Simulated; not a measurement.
# AlBO3: a line through an energy map, part 2 of 2

One line of a two-coordinate grid on AlBO₃ (R-3c, No. 167; 10 atoms in the cell): strain +e along x and -e along y is varied, at engineering shear strain xy = −5.5 %.

DFT PBE, scalar-relativistic, plane waves, PAW.

## 9. The run at (−5.5 %, 5.50 %)

The input, input.yaml:

```yaml
crystal:
  lattice:
    - [2.3407049542, 1.1670514835, 4.6404094437]
    - [-2.4122339016, 1.2909432546, 4.6404094437]
    - [0.0715289474, -2.4579947383, 4.6404094436]
  atoms:
    - { symbol: Al, position: [0.5, 0.5, 0.5] }
    - { symbol: Al, position: [0.0, 0.0, 0.0] }
    - { symbol: B, position: [0.75, 0.75, 0.75] }
    - { symbol: B, position: [0.25, 0.25, 0.25] }
    - { symbol: O, position: [0.4422870124, 0.0577129876, 0.75] }
    - { symbol: O, position: [0.75, 0.4422870124, 0.0577129876] }
    - { symbol: O, position: [0.0577129876, 0.75, 0.4422870124] }
    - { symbol: O, position: [0.5577129876, 0.9422870124, 0.25] }
    - { symbol: O, position: [0.25, 0.5577129876, 0.9422870124] }
    - { symbol: O, position: [0.9422870124, 0.25, 0.5577129876] }
basis:
  ecutwfc: 520.0
kpoints:
  mp_grid: { grid: [6, 6, 6] }
hamiltonian:
  xc: pbe
scf:
  occupations: { method: gaussian, width: 0.05 }
output:
  forces: true
  stress: true
  eigenvalues: true
  write_density: true
  write_potential: true
  elf: true
  volumetric_format: npy
```

Run with:

```
dft run input.yaml --threads 2 --pin off --max-ram 4096MiB --backend cpu --events-out ev --progress --plain --runs-dir out
```

Log:

```text
Warning: RAYON_NUM_THREADS=2 ignored (pool sized by the plan → 2); use --threads N
Engine: dft, aarch64-unknown-linux-gnu
Pseudopotentials: kind: paw
Pseudopotential: Al, paw, valence charge 3, recommended cutoff 420 eV (normal), Al.paw
Pseudopotential: B, paw, valence charge 3, recommended cutoff 420 eV (normal), B.paw
Pseudopotential: O, paw, valence charge 6, recommended cutoff 420 eV (normal), O.paw
Functional definition: PBE
  parameter kappa = 0.804
  parameter beta = 0.06672455060314922
  exchange = pbe_x(kappa = kappa, mu = beta*pi^2/3)
  correlation = pbe_c(beta = beta)
Crystal: 10 atoms, lattice volume = 81.257 Å³
Basis set: ecut = 520 eV, 2165 PW (Γ), exchange–correlation on 80×90×80 points (8 copies of the dense FFT grid, shifted against one another)
Bands: 34, of which v1, the nominal top of the filled ones, is band 24 counted from 1 (23 counted from 0)
Symmetry: 2 space group operations
Space group: P-1 (ITA 2), of the structure as read, at distance tolerance 4.3e-5 Å
k-points: 112 of 216
Non-local potential: Al, projectors of the file, l = 0: 2, l = 1: 2, l = 2: 1
Non-local potential: B, projectors of the file, l = 0: 2, l = 1: 2, l = 2: 1
Non-local potential: O, projectors of the file, l = 0: 2, l = 1: 2, l = 2: 1
PAW form: soft (Blöchl's): semilocal exchange-correlation on the pseudo side does not see the compensation charge
PAW one-centre angular grid: Al, 110 points (default); XC on 64 Gauss nodes
PAW one-centre angular grid: B, 110 points (default); XC on 64 Gauss nodes
PAW one-centre angular grid: O, 110 points (default); XC on 64 Gauss nodes
Initial density: superposition of atomic densities (neutral atoms: chi_scale 0, normalization atom), corrected by the library's trained network
Initial wavefunctions: pseudopotential atomic-orbital guess
Functional: x = pbe(κ = 0.804, μ = 0.2195149727645171), c = pbe(β = 0.06672455060314922)
SCF iter   1: F=—  HF=-4802.596421 eV  |F-HF|=—  |Δ(HF+E_count)|=         —  Δρ=2.08e-3  dr2=1.20e-3  ethr=1.77e-3  ⟨swp⟩=6.9  Hψ=19238  notcnv=0  defer=83
preconditioner: auto → Resta (q_TF=auto, 2.499 Å⁻¹)  ε∞=3.7  [insulator: Δε(μ)=5.520 eV  Ē_g=17.510 eV  σ=0.050 eV  W_gap=1.00  n_scr=20 (ndim 8)  ℏωp=28.5 eV  f_vac=0.000  D(μ)=0.00/eV (n_scr^D=0)  ε∞_Penn≈3.7]
SCF iter   2: F=—  HF=-4802.599405 eV  |F-HF|=—  |Δ(HF+E_count)|=   2.98e-3  Δρ=1.09e-3  dr2=3.22e-4  ethr=2.51e-6  ⟨swp⟩=2.0  Hψ=7406  notcnv=0  defer=253
SCF iter   3: F=—  HF=-4802.600026 eV  |F-HF|=—  |Δ(HF+E_count)|=   6.21e-4  Δρ=3.79e-4  dr2=6.27e-5  ethr=6.70e-7  ⟨swp⟩=2.0  Hψ=5285  notcnv=0  defer=253
SCF iter   4: F=—  HF=-4802.600085 eV  |F-HF|=—  |Δ(HF+E_count)|=   5.84e-5  Δρ=7.55e-5  dr2=2.82e-6  ethr=1.31e-7  ⟨swp⟩=2.0  Hψ=5561  notcnv=0  defer=253
SCF iter   5: F=—  HF=-4802.600086 eV  |F-HF|=—  |Δ(HF+E_count)|=   1.19e-6  Δρ=3.15e-5  dr2=5.23e-7  ethr=5.88e-9  ⟨swp⟩=2.0  Hψ=5265  notcnv=0  defer=253
SCF iter   6: F=-4802.600086 eV  HF=-4802.600086 eV  |F-HF|=2.38e-8  |Δ(HF+E_count)|=   1.13e-7  Δρ=1.03e-5  dr2=6.78e-8  ethr=2.08e-10  ⟨swp⟩=14.8  Hψ=28316  notcnv=0
SCF 1 converged in 6 iterations: F = -4802.600086 eV  dr2 = 6.78e-8
SCF converged after 6 iterations
Free energy (F): -4802.600086 eV
Harris-Foulkes:  -4802.600086 eV  (|F-HF|=2.38e-8)
Internal energy: -4802.600086 eV  (E = F + TS)
E sigma→0 (E₀):  -4802.600086 eV
Fermi energy:    10.100112 eV
--- Per-component energies (eV) ---
  E_band       = -9.309415
  E_kinetic    = 1218.983225
  E_local      = -2114.029701  (includes V_loc(G=0)·N_el)
  E_nonlocal   = 331.231835
  E_hartree    = 745.834570
  E_xc         = -590.197446
  E_vxc        = -704.461365  (∫ρ·V_xc dr)
  E_paw        = -2045.202762  (= ΣΔE_a)
  E_vpaw       = -232.701508  (= ΣTr[D̂ρ^β])
  E_aug_tail   = 0.004818  (compensation charges beyond the density's cutoff)
  E_ewald      = -2349.224625
  E_smearing   = -0.000000  (= −TS)
  E_closure    = 0.000000  (closes the sum)
  Σ components = -4802.600086   (vs F -4802.600086, Δ=0.00e0)
--- Forces (eV/Å), atoms counted from 1 ---
  atom   1  Al     0.00000000     0.00000000     0.00000000
  atom   2  Al     0.00000000     0.00000000     0.00000000
  atom   3  B     -1.78832965    -1.43256174    -0.00125220
  atom   4  B      1.78832965     1.43256174     0.00125220
  atom   5  O      1.27833601    -0.22272371     0.00450976
  atom   6  O     -0.62918343    -0.54287281     0.13526645
  atom   7  O      0.56808902     2.09093980    -0.14656466
  atom   8  O     -1.27833601     0.22272371    -0.00450976
  atom   9  O      0.62918343     0.54287281    -0.13526645
  atom  10  O     -0.56808902    -2.09093980     0.14656466
  max |Σ_I F_I| component: 0.00e0 eV/Å
--- Stress (GPa, compression-positive) ---
      -20.804580      11.617879       1.214873
       11.617829      30.682197      -2.667783
        1.214885      -2.667781       0.897536
  P = ⅓ Tr σ = 3.5917 GPa (35.917 kbar)
--- Band table (eV; the first three rows and the last of 112) ---
  k-point 0: bands = ["-13.3044", "-11.8585", "-10.5725", "-10.4365", "-10.4034", "-10.1542", "-0.2733", "0.0260", "0.4457", "0.5603", "0.7505", "1.4244", "1.6307", "3.2320", "3.4934", "4.7037", "4.8371", "4.8806", "4.9784", "5.6448", "6.1267", "6.3343", "6.7261", "7.3418", "12.9150", "13.2332", "15.3756", "17.0766", "18.2342", "18.4891", "18.9938", "19.3671", "19.6082", "20.4406"]
  k-point 1: bands = ["-13.1439", "-11.8130", "-10.7382", "-10.6306", "-10.2912", "-10.2535", "-0.1598", "-0.0029", "0.0408", "0.5618", "1.2362", "1.4113", "1.8439", "3.8992", "3.9690", "4.2705", "4.4685", "4.8927", "5.0789", "5.5891", "5.8712", "6.2842", "6.6760", "6.8757", "13.2662", "13.4384", "14.9223", "17.3098", "17.5151", "18.5343", "18.9365", "19.3659", "20.1932", "20.4323"]
  k-point 2: bands = ["-12.7032", "-11.7719", "-11.0437", "-10.8280", "-10.4795", "-10.3453", "-0.2228", "-0.1595", "0.3632", "1.0264", "1.1036", "2.2042", "2.5013", "3.0732", "3.8241", "3.9889", "4.7006", "4.8002", "5.2478", "5.4876", "5.6850", "6.0605", "6.6021", "6.7755", "13.4615", "14.2170", "14.5160", "17.0679", "17.2089", "17.9646", "18.5931", "19.2934", "20.3322", "20.5082"]
  k-point 111: bands = ["-12.6409", "-12.6394", "-10.5372", "-10.5079", "-10.3061", "-10.2785", "-0.1292", "-0.1257", "1.1093", "1.1226", "1.3075", "1.3193", "2.2931", "2.2951", "4.1502", "4.1540", "4.5990", "4.6716", "4.7830", "4.8639", "6.0733", "6.1287", "6.6964", "6.7340", "13.4800", "13.4862", "15.5553", "15.5563", "18.7282", "18.8383", "19.2385", "19.2856", "19.7017", "19.9126"]
```

Run time: 12 s. Hardware: 2 threads of Arm Neoverse V2, shared host; peak memory 0.58 GiB.

Density in a lattice plane of the grid's cell (edges 5.33 and 5.25 Å, at 0.250 of the third edge), which holds B and O.

Ten even steps from '0' (0.07 e/Å³) to '9' (7.32 e/Å³):
```
000000000000000000000000
000000000000000000000000
000000000000000000000000
000000000000000000000000
000000000000000000011100
000000001110000000122221
100000000111000000124653
410000000011000000024797
741000000000000000012699
863100000000000000001258
553200000000000000000024
233210000000000000000001
011110000000000000000000
000110000000000000000000
000000000000000000000000
000000000000000000000000
000000000000000000011000
000000000000000000011100
000000000000000000000000
000000000000000000000000
```
Columns run along the first of these edges and rows up along the second, over one cell in 24 and 20 even steps from the bottom left corner. Atoms in the plane (fractional): B at (0.25, 0.25), O at (0.94, 0.56).

ELF in the same plane.

Values, 12 rows by 12 columns:
```
0.36 0.09 0.09 0.14 0.09 0.08 0.06 0.04 0.04 0.07 0.17 0.44
0.12 0.08 0.19 0.44 0.44 0.19 0.06 0.04 0.09 0.29 0.32 0.17
0.28 0.07 0.20 0.55 0.74 0.69 0.29 0.07 0.28 0.68 0.78 0.69
0.77 0.25 0.08 0.43 0.74 0.84 0.75 0.20 0.29 0.78 0.80 0.81
0.69 0.65 0.15 0.12 0.55 0.78 0.80 0.47 0.13 0.66 0.80 0.39
0.50 0.78 0.51 0.09 0.11 0.41 0.52 0.37 0.11 0.24 0.73 0.67
0.78 0.86 0.75 0.32 0.06 0.05 0.10 0.10 0.09 0.07 0.22 0.65
0.52 0.76 0.50 0.14 0.23 0.07 0.04 0.10 0.22 0.22 0.07 0.11
0.07 0.31 0.15 0.00 0.11 0.26 0.07 0.16 0.51 0.61 0.45 0.10
0.07 0.07 0.22 0.13 0.12 0.32 0.17 0.07 0.46 0.75 0.75 0.52
0.35 0.04 0.09 0.29 0.31 0.28 0.20 0.08 0.15 0.66 0.83 0.77
0.50 0.08 0.03 0.07 0.18 0.19 0.12 0.07 0.05 0.23 0.70 0.79
```
Columns run along the first of these edges and rows up along the second, over one cell in 12 and 12 even steps from the bottom left corner. Atoms in the plane (fractional): B at (0.25, 0.25), O at (0.94, 0.56).

Both are smooth fields of the valence electrons: close to the nuclei they are not physical.

Maxima of ELF outside the ion cores: 0.88 on the O–Al line, 0.7 Å from O; 0.88 on the B–O line, 0.6 Å from B.

On the map this point reads 88 meV/atom.

## 10. Grid point (−5.5 %, 8.25 %)

Edit input.yaml of step 9 so:

```diff
@@ -2,5 +2,5 @@
   lattice:
-    - [2.3407049542, 1.1670514835, 4.6404094437]
-    - [-2.4122339016, 1.2909432546, 4.6404094437]
-    - [0.0715289474, -2.4579947383, 4.6404094436]
+    - [2.4026508398, 1.1312870098, 4.6404094437]
+    - [-2.4741797872, 1.2551787809, 4.6404094437]
+    - [0.0715289474, -2.3864657909, 4.6404094436]
   atoms:
@@ -28,5 +28 @@
   eigenvalues: true
-  write_density: true
-  write_potential: true
-  elf: true
-  volumetric_format: npy
```

Run with:

```
dft run input.yaml --threads 2 --pin off --max-ram 4096MiB --backend cpu --events-out ev --progress --plain --runs-dir out
```

Log (excerpt; [...] marks lines left out):

```text
[...]
SCF converged after 6 iterations
Free energy (F): -4801.671204 eV
[...]
E sigma→0 (E₀):  -4801.671204 eV
Fermi energy:    10.169637 eV
[...]
--- Forces (eV/Å), atoms counted from 1 ---
  atom   1  Al     0.00000000     0.00000000     0.00000000
  atom   2  Al     0.00000000     0.00000000     0.00000000
  atom   3  B     -2.46895724    -1.66323369    -0.00280627
  atom   4  B      2.46895724     1.66323369     0.00280627
  atom   5  O      1.68262985    -0.14425237     0.04025902
  atom   6  O     -0.72391156    -1.19466339     0.21262244
  atom   7  O      0.57927542     2.97024800    -0.26920223
  atom   8  O     -1.68262985     0.14425237    -0.04025902
[...]
--- Stress (GPa, compression-positive) ---
      -29.803396      11.223911       1.184106
       11.223874      49.627155      -4.120814
        1.184126      -4.120798       1.748878
  P = ⅓ Tr σ = 7.1909 GPa (71.909 kbar)
--- Band table (eV; the first three rows and the last of 112) ---
[...]
```

It took 8.9 s on 2 threads of Arm Neoverse V2, shared host; peak memory 0.58 GiB.

That is 181 meV/atom from the zero.

## 11. The run at (−5.5 %, 11.00 %)

Edit input.yaml of step 10 so:

```diff
@@ -2,5 +2,5 @@
   lattice:
-    - [2.4026508398, 1.1312870098, 4.6404094437]
-    - [-2.4741797872, 1.2551787809, 4.6404094437]
-    - [0.0715289474, -2.3864657909, 4.6404094436]
+    - [2.4645967253, 1.0955225361, 4.6404094437]
+    - [-2.5361256727, 1.2194143072, 4.6404094437]
+    - [0.0715289474, -2.3149368435, 4.6404094436]
   atoms:
```

Run with:

```
dft run input.yaml --threads 2 --pin off --max-ram 4096MiB --backend cpu --events-out ev --progress --plain --runs-dir out
```

Log (excerpt; [...] marks lines left out):

```text
[...]
SCF converged after 6 iterations
Free energy (F): -4800.317324 eV
[...]
E sigma→0 (E₀):  -4800.317324 eV
Fermi energy:    10.207803 eV
[...]
--- Forces (eV/Å), atoms counted from 1 ---
  atom   1  Al     0.00000000     0.00000000     0.00000000
  atom   2  Al     0.00000000     0.00000000     0.00000000
  atom   3  B     -3.08862297    -1.89425729    -0.00465269
  atom   4  B      3.08862297     1.89425729     0.00465269
  atom   5  O      1.98671588    -0.05882458     0.07624284
  atom   6  O     -0.81901061    -1.94848562     0.29501797
  atom   7  O      0.60815673     3.94526597    -0.40133299
  atom   8  O     -1.98671588     0.05882458    -0.07624284
[...]
--- Stress (GPa, compression-positive) ---
      -37.579796      10.805788       1.159899
       10.805772      71.555127      -5.676979
        1.159924      -5.676949       2.918109
  P = ⅓ Tr σ = 12.2978 GPa (122.978 kbar)
--- Band table (eV; the first three rows and the last of 112) ---
[...]
```

Run time: 9 s. Hardware: 2 threads of Arm Neoverse V2, shared host; peak memory 0.58 GiB.

Energy on the map's scale: 317 meV/atom.

## 12. What came out

What follows sums up all 2 parts.

| strain +e along x and -e along y (%) | step | energy (meV/atom) | slope (meV/atom per %) | pressure (GPa) | band gap on the k-mesh (eV) | largest force on an atom (eV/Å) |
| --- | --- | --- | --- | --- | --- | --- |
| −11.00 | 3 | 294 | −50 | 12.8 | 5.12 | 6.28 |
| −8.25 | 4 | 174 | −38 | 7.4 | 5.37 | 4.13 |
| −5.50 | 5 | 87 | −25 | 3.6 | 5.55 | 2.47 |
| −2.75 | 6 | 35 | −13 | 1.4 | 5.65 | 1.30 |
| 0.00 | 7 | 17 | 0 | 0.7 | 5.73 | 1.01 |
| 2.75 | 8 | 35 | 13 | 1.4 | 5.69 | 1.58 |
| 5.50 | 9 | 88 | 26 | 3.6 | 5.52 | 2.29 |
| 8.25 | 10 | 181 | 41 | 7.2 | 5.11 | 3.04 |
| 11.00 | 11 | 317 | 57 | 12.3 | 4.49 | 4.01 |

Energies count from the relaxed crystal. Slopes come from the forces (and the stress, where the cell changes), not from differences of energies.

What this shows: The lowest point of the line is at 0.00 %, 17 meV/atom from the zero. A fit to energies and slopes at the lowest point and its two neighbours puts the minimum at 0.055 %, with a curvature of about 4.6 meV/atom per %². Divided by the reference volume, that is a stiffness of about 910 GPa for this pattern of strain, with the ions clamped. The highest point computed, at 11.00 %, lies 299 meV/atom above the lowest. This is one cut through a surface in two coordinates; the map's lowest point lies off it. With the other coordinates free, the energies away from the reference would be the same or lower.

These are semilocal Kohn-Sham gaps, which aren't the measured quantity. Such gaps usually fall short of the measured ones.
